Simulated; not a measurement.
## VCrC2: the effect of Hubbard term

The system is VCrC2.

```xyz
4
Lattice="1.4606 0.8433 4.7394 -1.4606 0.8433 4.7394 0.0000 -1.6866 4.7394" Properties=species:S:1:pos:R:3 pbc="T T T"
Cr    0.0000    0.0000    7.1091
V     0.0000    0.0000    0.0000
C     0.0000    0.0000    3.5369
C     0.0000    0.0000   10.6813
```

The cell comes from a database or a generator and needn't be the stable form of this composition.

Alike in all runs:

* Program: an electronic-structure code
* Task: band structure
* Functional: PBE
* Potentials or basis: built-in PAW
* Cutoff: 420 eV (not typed: the program's choice for these potentials)
* k mesh: 11 × 11 × 11
* Occupations: fermi-dirac, width 0.05 eV
* Spin: collinear spin, ferromagnetic start
* Starting moments: [3.0, 2.0, 0.0, 0.0] μB
* Path: [["G", "L", "B1"], ["B", "Z", "G", "X"], ["Q", "F", "P1", "Z"], ["L", "P"]]
* Points for each segment of the path: 14
* Hubbard projectors: ortho-atomic (the default)
* Double counting: fll (the default)

| Hubbard term | pressure (GPa) | moment (μB) | largest force (eV/Å) |
| --- | --- | --- | --- |
| none | 0.4 | 1.09 | 0.02 |
| Cr d U = 1 eV, V d U = 1 eV | 6.0 | 1.58 | 0.21 |
| Cr d U = 2 eV, V d U = 2 eV | 10.1 | 1.70 | 0.46 |
| Cr d U = 3 eV, V d U = 3 eV | ? | ? | ? |

Question: What does the run with Hubbard term Cr d U = 3 eV, V d U = 3 eV give?

Answer: Pressure 14.7 GPa; moment 2.58 μB; largest force 0.85 eV/Å.

Worked out: A straight line through the other rows of the pressure, of slope 4.85 GPa per eV, extrapolates to 15.2 GPa, against the run's 14.7. The moment follows no smooth curve through the other rows. A straight line through the other rows of the largest force, of slope 0.22 eV/Å per eV, extrapolates to 0.67 eV/Å, against the run's 0.85.

Caveats: the magnetic or orbital state may not be the lowest (some runs); the U is typed as a test and isn't derived for this compound (some runs); the starting moments weren't kept (some runs).

Wall time of the runs with 4 atoms in the input: PBE band structure, 32 s; PBE+U band structure (3 runs), 3.1 to 4.4 min each. They ran on 2 threads of Intel Xeon Platinum 8488C (Sapphire Rapids). Launch command: `dft run input.yaml --threads 2 --pin off --max-ram 5632MiB --backend cpu --events-out ev --progress --plain --runs-dir out`. The times give a sense of scale, and aren't a controlled comparison. The hosts were shared, so the times are rough. The program was a development build.
